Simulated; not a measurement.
# Cu3Sb: two normal modes frozen in, part 2 of 4

Aim: map the energy of Cu₃Sb (Fm-3m, No. 225; 4 atoms in the cell) over two coordinates, and find its wells, ridges and stiffness.

DFT PBEsol, scalar-relativistic, plane waves, PAW. The steps go on from the part before.

## 3. Relaxing cell and atoms

input.yaml reads:

```yaml
crystal:
  lattice:
    - [0.0, 3.112952, 3.112952]
    - [3.112952, 0.0, 3.112952]
    - [3.112952, 3.112952, 0.0]
  atoms:
    - { symbol: Cu, position: [0.5, 0.5, 0.5] }
    - { symbol: Cu, position: [0.25, 0.25, 0.25] }
    - { symbol: Cu, position: [0.75, 0.75, 0.75] }
    - { symbol: Sb, position: [0.0, 0.0, 0.0] }
basis:
  ecutwfc: 520.0
kpoints:
  mp_grid: { grid: [12, 12, 12] }
hamiltonian:
  xc: pbesol
scf:
  occupations: { method: gaussian, width: 0.1 }
output:
  forces: true
  stress: true
  eigenvalues: true
  write_density: true
  write_potential: true
  elf: true
  volumetric_format: npy
relax:
  adjacent_minimum: "off"
  f_tol: 0.005
  max_steps: 80
  cell: { stress_tol: 0.05 }
```

Run with:

```sh
dft run input.yaml --threads 2 --pin off --max-ram 4096MiB --backend cpu --events-out ev --progress --plain --runs-dir out
```

The program printed:

```text
Warning: RAYON_NUM_THREADS=2 ignored (pool sized by the plan → 2); use --threads N
Engine: dft, x86_64-unknown-linux-gnu
Pseudopotentials: kind: paw
Pseudopotential: Cu, paw, valence charge 19, recommended cutoff 420 eV (normal), Cu.paw
Pseudopotential: Sb, paw, valence charge 15, recommended cutoff 420 eV (normal), Sb.paw
Functional definition: PBEsol
  exchange = pbesol_x
  correlation = pbesol_c
Crystal: 4 atoms, lattice volume = 60.332 Å³
Basis set: ecut = 520 eV, 1639 PW (Γ), exchange–correlation on 72×72×72 points (8 copies of the dense FFT grid, shifted against one another)
Bands: 44, of which v1, the nominal top of the filled ones, is band 36 counted from 1 (35 counted from 0)
Symmetry: 48 space group operations
Space group: Fm-3m (ITA 225), of the structure as read, at distance tolerance 3.9e-5 Å
k-points: 72 of 1728
Non-local potential: Cu, projectors of the file, l = 0: 3, l = 1: 2, l = 2: 3, l = 3: 1
Non-local potential: Sb, projectors of the file, l = 0: 2, l = 1: 2, l = 2: 2, l = 3: 2
PAW form: soft (Blöchl's): semilocal exchange-correlation on the pseudo side does not see the compensation charge
PAW frozen core: Cu, regenerated for the run's functional, and the local potential with it (the file was generated under x = pbe(κ = 0.804, μ = 0.2195149727645171), c = pbe(β = 0.06672455060314922))
PAW frozen core: Sb, regenerated for the run's functional, and the local potential with it (the file was generated under x = pbe(κ = 0.804, μ = 0.2195149727645171), c = pbe(β = 0.06672455060314922))
PAW one-centre angular grid: Cu, 590 points (default); XC on 64 Gauss nodes
PAW one-centre angular grid: Sb, 590 points (default); XC on 64 Gauss nodes
Initial density: superposition of atomic densities (neutral atoms: chi_scale 0, normalization atom), corrected by the library's trained network
Initial wavefunctions: pseudopotential atomic-orbital guess
Functional: x = pbesol(κ = 0.804, μ = 0.12345679012345678), c = pbesol(β = 0.046)
SCF iter   1: F=—  HF=-26173.662682 eV  |F-HF|=—  |Δ(HF+E_count)|=         —  Δρ=1.45e-2  dr2=7.03e-2  ethr=1.77e-3  ⟨swp⟩=6.2  Hψ=12038  notcnv=0  defer=26
preconditioner: auto → Kerker (q_TF=auto, 2.810 Å⁻¹)  [metal: Δε(μ)=0.040 eV  Ē_g=14.388 eV  σ=0.100 eV  W_gap=0.21  n_scr=14 (ndim 8)  ℏωp=33.1 eV  f_vac=0.000  D(μ)=1.26/eV (n_scr^D=8)]
SCF iter   2: F=—  HF=-26173.647104 eV  |F-HF|=—  |Δ(HF+E_count)|=   1.56e-2  Δρ=1.50e-3  dr2=1.17e-3  ethr=9.77e-5  ⟨swp⟩=2.0  Hψ=5324  notcnv=0  defer=157
SCF iter   3: F=—  HF=-26173.646508 eV  |F-HF|=—  |Δ(HF+E_count)|=   5.96e-4  Δρ=1.46e-3  dr2=1.13e-3  ethr=1.62e-6  ⟨swp⟩=2.0  Hψ=4332  notcnv=0  defer=157
SCF iter   4: F=—  HF=-26173.646220 eV  |F-HF|=—  |Δ(HF+E_count)|=   2.88e-4  Δρ=5.82e-4  dr2=1.89e-4  ethr=1.57e-6  ⟨swp⟩=2.0  Hψ=3431  notcnv=0  defer=157
SCF iter   5: F=—  HF=-26173.646179 eV  |F-HF|=—  |Δ(HF+E_count)|=   4.13e-5  Δρ=1.32e-4  dr2=1.42e-5  ethr=2.62e-7  ⟨swp⟩=2.0  Hψ=4332  notcnv=0  defer=157
SCF iter   6: F=—  HF=-26173.646193 eV  |F-HF|=—  |Δ(HF+E_count)|=   1.48e-5  Δρ=3.16e-5  dr2=1.15e-6  ethr=1.97e-8  ⟨swp⟩=2.0  Hψ=4077  notcnv=0  defer=157
SCF iter   7: F=-26173.646193 eV  HF=-26173.646193 eV  |F-HF|=7.77e-8  |Δ(HF+E_count)|=   3.30e-7  Δρ=1.41e-5  dr2=6.52e-8  ethr=1.39e-10  ⟨swp⟩=10.6  Hψ=23003  notcnv=0
SCF 1 converged in 7 iterations: F = -26173.646193 eV  dr2 = 6.52e-8
relax step   1: F+E_penalty+E_count = -26173.64619307 eV  Δ(F+E_penalty+E_count) = +0.000e0 eV  max|allowed force component| = 2.313e-18 eV/Å  Δτ_max = 0.0000 Å  P = -4.834 GPa  Ω = 60.332 Å³  (7 SCF iters, dr2 threshold 1.00e-7 eV, accepted)
Crystal: 4 atoms, lattice volume = 57.362 Å³
Basis set: ecut = 520 eV, 1471 PW (Γ), exchange–correlation on 72×72×72 points (8 copies of the dense FFT grid, shifted against one another)
Initial density: handed on by an earlier stage of this run
Initial wavefunctions: those handed on with the density
iter 1 solved again at ethr=1.14e-4 eV; its pass at ethr=3.10e-3 eV (dr2=8.24e-2 eV) is discarded
SCF iter   1: F=—  HF=-26173.704579 eV  |F-HF|=—  |Δ(HF+E_count)|=         —  Δρ=1.45e-2  dr2=8.30e-2  ethr=1.14e-4  ⟨swp⟩=1.1  Hψ=13955  notcnv=0
preconditioner: auto → Kerker (q_TF=auto, 2.834 Å⁻¹)  [metal: Δε(μ)=0.037 eV  Ē_g=14.737 eV  σ=0.100 eV  W_gap=0.20  n_scr=14 (ndim 8)  ℏωp=34.0 eV  f_vac=0.000  D(μ)=1.21/eV (n_scr^D=8)]
SCF iter   2: F=—  HF=-26173.691053 eV  |F-HF|=—  |Δ(HF+E_count)|=   1.35e-2  Δρ=2.98e-3  dr2=5.67e-3  ethr=1.14e-4  ⟨swp⟩=2.0  Hψ=4775  notcnv=0
SCF iter   3: F=—  HF=-26173.688627 eV  |F-HF|=—  |Δ(HF+E_count)|=   2.43e-3  Δρ=2.32e-3  dr2=3.27e-3  ethr=7.87e-6  ⟨swp⟩=2.0  Hψ=4133  notcnv=0
SCF iter   4: F=—  HF=-26173.688057 eV  |F-HF|=—  |Δ(HF+E_count)|=   5.70e-4  Δρ=6.06e-4  dr2=1.32e-4  ethr=4.54e-6  ⟨swp⟩=2.0  Hψ=3962  notcnv=0
SCF iter   5: F=—  HF=-26173.688188 eV  |F-HF|=—  |Δ(HF+E_count)|=   1.30e-4  Δρ=1.56e-4  dr2=1.10e-5  ethr=1.84e-7  ⟨swp⟩=2.0  Hψ=5760  notcnv=0
SCF iter   6: F=—  HF=-26173.688189 eV  |F-HF|=—  |Δ(HF+E_count)|=   1.02e-6  Δρ=1.09e-4  dr2=4.83e-6  ethr=1.53e-8  ⟨swp⟩=2.0  Hψ=5313  notcnv=0
SCF iter   7: F=-26173.688187 eV  HF=-26173.688188 eV  |F-HF|=1.34e-7  |Δ(HF+E_count)|=   1.00e-6  Δρ=1.44e-5  dr2=1.61e-7  ethr=5.56e-10  ⟨swp⟩=7.0  Hψ=19876  notcnv=0
the search or the solves at the SCF's close seem to have found levels that the self-consistency loop had missed (the run counts 1). By its estimate they hold under 1e-12 electrons; where the run keeps them, the occupations were computed again with them
SCF 2 converged in 7 iterations: F = -26173.688187 eV  dr2 = 1.61e-7
relax step   2: F+E_penalty+E_count = -26173.68818747 eV  Δ(F+E_penalty+E_count) = -4.199e-2 eV  max|allowed force component| = 6.187e-17 eV/Å  Δτ_max = 0.0000 Å  P = +0.628 GPa  Ω = 57.362 Å³  energy of the carried Pulay correction = +4.541e-4 eV  (7 SCF iters, dr2 threshold 4.00e-7 eV, accepted)
Crystal: 4 atoms, lattice volume = 57.688 Å³
iter 1 solved again at ethr=1.40e-6 eV; its pass at ethr=3.10e-3 eV (dr2=1.01e-3 eV) is discarded
SCF iter   1: F=—  HF=-26173.688929 eV  |F-HF|=—  |Δ(HF+E_count)|=         —  Δρ=1.65e-3  dr2=1.09e-3  ethr=1.40e-6  ⟨swp⟩=2.1  Hψ=12829  notcnv=0
preconditioner: auto → Kerker (q_TF=auto, 2.831 Å⁻¹)  [metal: Δε(μ)=0.036 eV  Ē_g=14.775 eV  σ=0.100 eV  W_gap=0.20  n_scr=14 (ndim 8)  ℏωp=33.9 eV  f_vac=0.000  D(μ)=1.16/eV (n_scr^D=8)]
SCF iter   2: F=—  HF=-26173.688750 eV  |F-HF|=—  |Δ(HF+E_count)|=   1.79e-4  Δρ=3.32e-4  dr2=7.01e-5  ethr=1.40e-6  ⟨swp⟩=2.0  Hψ=4096  notcnv=0
SCF iter   3: F=—  HF=-26173.688720 eV  |F-HF|=—  |Δ(HF+E_count)|=   3.03e-5  Δρ=2.53e-4  dr2=3.98e-5  ethr=9.73e-8  ⟨swp⟩=2.0  Hψ=4119  notcnv=0
SCF iter   4: F=—  HF=-26173.688713 eV  |F-HF|=—  |Δ(HF+E_count)|=   6.73e-6  Δρ=6.82e-5  dr2=1.57e-6  ethr=5.53e-8  ⟨swp⟩=2.0  Hψ=4181  notcnv=0
iter 5 did not close the SCF: its close was put off for the readings that it lacked (scf_convergence_deferred on its scf_iter line)
SCF iter   5: F=-26173.688715 eV  HF=-26173.688715 eV  |F-HF|=4.30e-8  |Δ(HF+E_count)|=   1.82e-6  Δρ=1.23e-5  dr2=8.59e-8  ethr=2.17e-9  ⟨swp⟩=2.0  Hψ=5761  notcnv=0
SCF iter   6: F=-26173.688715 eV  HF=-26173.688715 eV  |F-HF|=4.35e-8  |Δ(HF+E_count)|=   2.51e-9  Δρ=9.37e-6  dr2=3.16e-8  ethr=1.19e-10  ⟨swp⟩=5.0  Hψ=18988  notcnv=0
SCF 3 converged in 6 iterations: F = -26173.688715 eV  dr2 = 3.16e-8
relax step   3: F+E_penalty+E_count = -26173.68871498 eV  Δ(F+E_penalty+E_count) = -5.275e-4 eV  max|allowed force component| = 5.435e-17 eV/Å  Δτ_max = 0.0000 Å  P = -0.056 GPa  Ω = 57.688 Å³  energy of the carried Pulay correction = +4.031e-4 eV  (6 SCF iters, dr2 threshold 4.00e-7 eV, accepted)
Crystal: 4 atoms, lattice volume = 57.661 Å³
iter 1 solved again at ethr=9.48e-9 eV; its pass at ethr=3.10e-3 eV (dr2=6.83e-6 eV) is discarded
SCF iter   1: F=—  HF=-26173.688726 eV  |F-HF|=—  |Δ(HF+E_count)|=         —  Δρ=1.33e-4  dr2=7.04e-6  ethr=9.48e-9  ⟨swp⟩=2.3  Hψ=13041  notcnv=0
preconditioner: auto → Kerker (q_TF=auto, 2.831 Å⁻¹)  [metal: Δε(μ)=0.036 eV  Ē_g=14.769 eV  σ=0.100 eV  W_gap=0.20  n_scr=14 (ndim 8)  ℏωp=33.9 eV  f_vac=0.000  D(μ)=1.17/eV (n_scr^D=8)]
SCF iter   2: F=—  HF=-26173.688724 eV  |F-HF|=—  |Δ(HF+E_count)|=   1.38e-6  Δρ=2.57e-5  dr2=4.16e-7  ethr=9.48e-9  ⟨swp⟩=2.0  Hψ=4106  notcnv=0
SCF iter   3: F=—  HF=-26173.688724 eV  |F-HF|=—  |Δ(HF+E_count)|=   1.88e-7  Δρ=2.00e-5  dr2=2.45e-7  ethr=5.77e-10  ⟨swp⟩=2.0  Hψ=4171  notcnv=0
SCF iter   4: F=—  HF=-26173.688724 eV  |F-HF|=—  |Δ(HF+E_count)|=   3.98e-8  Δρ=5.49e-6  dr2=9.37e-9  ethr=3.40e-10  ⟨swp⟩=2.0  Hψ=4201  notcnv=0
iter 5 did not close the SCF: its close was put off for the readings that it lacked (scf_convergence_deferred on its scf_iter line)
SCF iter   5: F=-26173.688724 eV  HF=-26173.688724 eV  |F-HF|=7.64e-11  |Δ(HF+E_count)|=   1.13e-8  Δρ=8.56e-7  dr2=4.79e-10  ethr=1.30e-11  ⟨swp⟩=2.0  Hψ=5761  notcnv=0
SCF iter   6: F=-26173.688724 eV  HF=-26173.688724 eV  |F-HF|=1.46e-11  |Δ(HF+E_count)|=  7.28e-12  Δρ=1.89e-7  dr2=2.79e-11  ethr=1.00e-12  ⟨swp⟩=5.0  Hψ=14315  notcnv=0
SCF 4 converged in 6 iterations: F = -26173.688724 eV  dr2 = 2.79e-11
relax step   4: F+E_penalty+E_count = -26173.68872401 eV  Δ(F+E_penalty+E_count) = -9.034e-6 eV  max|allowed force component| = 5.840e-17 eV/Å  Δτ_max = 0.0000 Å  P = -0.001 GPa  Ω = 57.661 Å³  energy of the carried Pulay correction = +4.073e-4 eV  (6 SCF iters, accepted)
Initial wavefunctions: pseudopotential atomic-orbital guess (no wavefunctions were taken with the density)
iter 1 solved again at ethr=1.69e-8 eV; its pass at ethr=3.10e-3 eV (dr2=1.22e-5 eV) is discarded
SCF iter   1: F=—  HF=-26173.688398 eV  |F-HF|=—  |Δ(HF+E_count)|=         —  Δρ=4.05e-5  dr2=2.21e-7  ethr=1.69e-8  ⟨swp⟩=3.8  Hψ=21051  notcnv=0
preconditioner: auto → Kerker (q_TF=auto, 2.831 Å⁻¹)  [metal: Δε(μ)=0.036 eV  Ē_g=14.770 eV  σ=0.100 eV  W_gap=0.20  n_scr=14 (ndim 8)  ℏωp=33.9 eV  f_vac=0.000  D(μ)=1.17/eV (n_scr^D=8)]
SCF iter   2: F=—  HF=-26173.688398 eV  |F-HF|=—  |Δ(HF+E_count)|=   5.63e-7  Δρ=3.79e-5  dr2=3.63e-7  ethr=3.08e-10  ⟨swp⟩=2.1  Hψ=5283  notcnv=0
SCF iter   3: F=—  HF=-26173.688398 eV  |F-HF|=—  |Δ(HF+E_count)|=   3.42e-8  Δρ=1.02e-5  dr2=2.01e-8  ethr=3.08e-10  ⟨swp⟩=2.0  Hψ=4430  notcnv=0
SCF iter   4: F=—  HF=-26173.688398 eV  |F-HF|=—  |Δ(HF+E_count)|=   2.28e-8  Δρ=1.50e-6  dr2=8.04e-10  ethr=2.79e-11  ⟨swp⟩=2.0  Hψ=5762  notcnv=0
SCF iter   5: F=—  HF=-26173.688398 eV  |F-HF|=—  |Δ(HF+E_count)|=   4.62e-9  Δρ=6.57e-7  dr2=9.67e-11  ethr=1.12e-12  ⟨swp⟩=2.0  Hψ=5763  notcnv=0
SCF iter   6: F=-26173.688398 eV  HF=-26173.688398 eV  |F-HF|=3.64e-11  |Δ(HF+E_count)|=  1.38e-10  Δρ=2.91e-7  dr2=2.87e-11  ethr=1.00e-12  ⟨swp⟩=6.0  Hψ=13770  notcnv=0
SCF 5 converged in 6 iterations: F = -26173.688398 eV  dr2 = 2.87e-11
relax step   5: F+E_penalty+E_count = -26173.68839828 eV  Δ(F+E_penalty+E_count) = +3.257e-4 eV  max|allowed force component| = 5.667e-17 eV/Å  Δτ_max = 0.0000 Å  P = -0.010 GPa  Ω = 57.661 Å³  stress off target by 9.87e-3 GPa  SCF on the basis re-selected at this cell (its energy is not comparable with the rows above)  (6 SCF iters)
basis re-selected at this cell: Δ(F+E_penalty+E_count) = +3.257e-4 eV, ΔP = -0.009 GPa vs the last step (what re-selecting the basis moved, of the pressure what is left beyond the Pulay correction that the steps carried, after the strain that the cell walked since its last selection, with what the two solves' SCF thresholds leave and, on support functions, any second-order correction that the steps lacked; it is no measure of the basis error at this ecutwfc). This SCF's stress stands 9.87e-3 GPa from its target on what of the cell is left free (relax.cell.stress_tol is 5.00e-2 GPa) and its largest allowed force component is 5.67e-17 eV/Å (relax.f_tol is 5.00e-3 eV/Å): within both
SCF converged after 6 iterations
Free energy (F): -26173.688398 eV
Harris-Foulkes:  -26173.688398 eV  (|F-HF|=3.64e-11)
Internal energy: -26173.682565 eV  (E = F + TS)
E sigma→0 (E₀):  -26173.685481 eV
Entropy (-TS):   -0.005834 eV (-1.458 meV/atom)
Fermi energy:    16.657475 eV
--- Per-component energies (eV) ---
  E_band       = -1204.260523
  E_kinetic    = 1111.331398
  E_local      = -14278.314003  (includes V_loc(G=0)·N_el)
  E_nonlocal   = 1558.170271
  E_hartree    = 6360.437190
  E_xc         = -404.077426
  E_vxc        = -442.221729  (∫ρ·V_xc dr)
  E_paw        = -9395.877233  (= ΣΔE_a)
  E_vpaw       = -1874.100956  (= ΣTr[D̂ρ^β])
  E_aug_tail   = 0.000336  (compensation charges beyond the density's cutoff)
  E_ewald      = -11126.303561
  E_core_change = 0.950464  (= ΣΔE_core)
  E_smearing   = -0.005834  (= −TS)
  E_closure    = 0.000000  (closes the sum)
  Σ components = -26173.688398   (vs F -26173.688398, Δ=0.00e0)
--- Forces (eV/Å), atoms counted from 1 ---
  atom   1  Cu     0.00000000     0.00000000    -0.00000000
  atom   2  Cu    -0.00000000    -0.00000000    -0.00000000
  atom   3  Cu     0.00000000     0.00000000     0.00000000
  atom   4  Sb     0.00000000    -0.00000000    -0.00000000
  max |Σ_I F_I| component: 4.63e-18 eV/Å
--- Stress (GPa, compression-positive) ---
       -0.009868       0.000000      -0.000000
        0.000000      -0.009868       0.000000
        0.000000       0.000000      -0.009868
  P = ⅓ Tr σ = -0.0099 GPa (-0.099 kbar)
--- Band table (eV; the first three rows and the last of 72) ---
  k-point 0: bands = ["-96.5141", "-96.5133", "-96.0333", "-54.0531", "-54.0531", "-54.0531", "-54.0485", "-54.0485", "-54.0485", "-53.5733", "-53.5733", "-53.5733", "-13.0014", "-13.0014", "-13.0014", "-12.9731", "-12.9731", "3.6318", "11.3470", "11.3470", "11.3470", "11.9422", "11.9422", "12.7368", "12.7368", "12.7368", "13.4744", "13.4744", "13.4744", "13.5626", "13.5626", "13.8206", "13.8206", "15.8615", "17.2832", "17.2832", "17.2832", "19.2357", "19.2357", "19.2357", "20.1653", "21.2076", "21.2076", "21.2076"]
  k-point 1: bands = ["-96.5141", "-96.5133", "-96.0333", "-54.0531", "-54.0530", "-54.0530", "-54.0486", "-54.0486", "-54.0485", "-53.5733", "-53.5733", "-53.5733", "-13.0014", "-13.0012", "-13.0012", "-12.9730", "-12.9730", "3.7058", "11.2135", "11.3424", "11.3424", "11.9771", "11.9771", "12.7255", "12.7255", "12.7330", "13.3720", "13.4014", "13.4014", "13.6115", "13.6115", "13.8137", "13.8137", "15.6455", "17.1839", "17.1839", "17.2338", "18.9876", "19.3416", "19.3416", "20.6161", "21.1333", "21.1333", "21.5918"]
  k-point 2: bands = ["-96.5140", "-96.5133", "-96.0333", "-54.0529", "-54.0528", "-54.0528", "-54.0488", "-54.0488", "-54.0487", "-53.5734", "-53.5733", "-53.5733", "-13.0014", "-13.0007", "-13.0007", "-12.9728", "-12.9728", "3.9232", "10.8156", "11.3353", "11.3353", "12.0689", "12.0689", "12.6779", "12.6947", "12.6947", "13.1422", "13.2812", "13.2812", "13.6601", "13.6601", "13.7996", "13.7996", "15.2228", "16.9545", "16.9867", "16.9867", "19.2427", "19.3627", "19.3627", "20.5895", "21.2608", "21.2608", "23.1461"]
  k-point 71: bands = ["-96.5137", "-96.5137", "-96.0333", "-54.0545", "-54.0538", "-54.0510", "-54.0510", "-54.0475", "-54.0474", "-53.5734", "-53.5734", "-53.5730", "-13.0002", "-13.0002", "-12.9954", "-12.9738", "-12.9707", "5.8764", "9.8481", "9.8481", "10.7472", "11.9473", "12.4584", "12.4584", "12.5820", "12.7271", "12.7271", "12.9921", "13.0801", "13.6874", "13.6943", "13.6943", "13.7511", "13.8136", "13.8136", "13.9706", "19.1964", "19.3210", "20.1915", "20.1915", "25.2506", "25.2506", "26.4217", "27.5516"]
--- Relaxed structure (4 steps of the walk, 4 accepted, 1 SCFs on fresh bases) ---
  F+E_penalty+E_count = -26173.68839828 eV   max|allowed force component| = 5.667e-17 eV/Å   (the final SCF, on the basis selected at the relaxed cell)
  cell:  # Å, volume = 57.6613 Å³
    - [-1.1464587074015077e-34, 3.066324152303585, 3.066324152303585]
    - [3.066324152303585, 1.3534581962378914e-34, 3.066324152303585]
    - [3.066324152303585, 3.066324152303585, 2.866146768503771e-35]
  atoms:
    - { symbol: Cu, position: [0.5, 0.5, 0.5] }
    - { symbol: Cu, position: [0.25, 0.25, 0.25] }
    - { symbol: Cu, position: [0.7500000000000001, 0.7500000000000001, 0.7500000000000001] }
    - { symbol: Sb, position: [5.8555348963784026e-36, -6.963202718565203e-36, -1.506931723547769e-35] }
```

It took 37 s on 2 threads of Intel Xeon Platinum 8259CL at 2.50GHz (Skylake/Cascade Lake), shared host; peak memory 0.59 GiB.

Step by step:

| step | energy from step 1 (eV/cell) | largest force component (eV/Å) | pressure (GPa) | volume (Å³) |
| --- | --- | --- | --- | --- |
| 1 | 0.0000 | 0.0000 | -4.83 | 60.33 |
| 2 | -0.0420 | 0.0000 | 0.63 | 57.36 |
| 3 | -0.0425 | 0.0000 | -0.06 | 57.69 |
| 4 | -0.0425 | 0.0000 | 0.00 | 57.66 |
| 5 | -0.0422 | 0.0000 | -0.01 | 57.66 |

Step 1 is the start. Step 5 repeats the geometry before it on a plane-wave basis chosen anew for that cell, so its energy need not be comparable with the rows above.

Lengths and angles in the start's conventional setting:

|  | before | after | change |
| --- | --- | --- | --- |
| a (Å) | 6.226 | 6.133 | -1.5 % |
| b (Å) | 6.226 | 6.133 | -1.5 % |
| c (Å) | 6.226 | 6.133 | -1.5 % |
| volume (Å³/atom) | 15.08 | 14.42 | -4.4 % |
| shortest distance (Å) | 2.696 | 2.656 | -1.5 % |
| space group (0.01 Å) | Fm-3m | Fm-3m | same |

Forces and stress were held to the start's 48 operations: a distortion of lower symmetry was not tested.

Axes a, b and c in the maps are those of this run's conventional cell (a, b, c = 6.133, 6.133, 6.133 Å).

Density in a lattice plane of the grid's cell (edges 6.13 and 6.13 Å, at 0.000 of the third edge), which holds Cu and Sb.

Ten even steps from ' ' (0.16 e/Å³) to '@' (70.12 e/Å³):
```
....                  ::==::                  ..
                                                
                                                
                                                
                                                
                                                
                                                
                                                
==::                  ......                  ::
@@++..                ::--::                ..++
==::                  ......                  ::
                                                
                                                
                                                
                                                
                                                
                                                
                                                
....                  ::==::                  ..
--::                ..++@@++..                ::
```
Columns run along the first of these edges and rows up along the second, over one cell in 24 and 20 even steps from the bottom left corner. Atoms in the plane (fractional): Cu at (0.00, 0.50), Cu at (0.50, 0.00), Sb at (0.00, 0.00), Sb at (0.50, 0.50).

ELF in the same plane.

Ten even steps from ' ' (0.00) to '@' (0.93):
```
    ..----==--::....--++##++--....::--==----..  
..::----====--::......::::::......::--====----::
------====--::::::..............::::::--====----
========--::::::::::::......::::::::::::--======
--------::::::::::--------------::::::::::------
....::::::::::::--==============--::::::::::::..
........::::::--====----------====--::::::......
::::......::--====----::..::----====--::......::
##++--....::--==----..      ..----==--::....--++
@@%%==::..::--==--::          ::--==--::..::==%%
##++--....::--==----..      ..----==--::....--++
::::......::--====----::..::----====--::......::
........::::::--====----------====--::::::......
....::::::::::::--==============--::::::::::::..
--------::::::::::--------------::::::::::------
========--::::::::::::......::::::::::::--======
------====--::::::..............::::::--====----
..::----====--::......::::::......::--====----::
    ..----==--::....--++##++--....::--==----..  
      ::--==--::..::==%%@@%%==::..::--==--::    
```
Columns run along the first of these edges and rows up along the second, over one cell in 24 and 20 even steps from the bottom left corner. Atoms in the plane (fractional): Cu at (0.00, 0.50), Cu at (0.50, 0.00), Sb at (0.00, 0.00), Sb at (0.50, 0.50).

Both are smooth fields of the valence electrons: close to the nuclei they are not physical.

(Continued in part 3 of 4.)
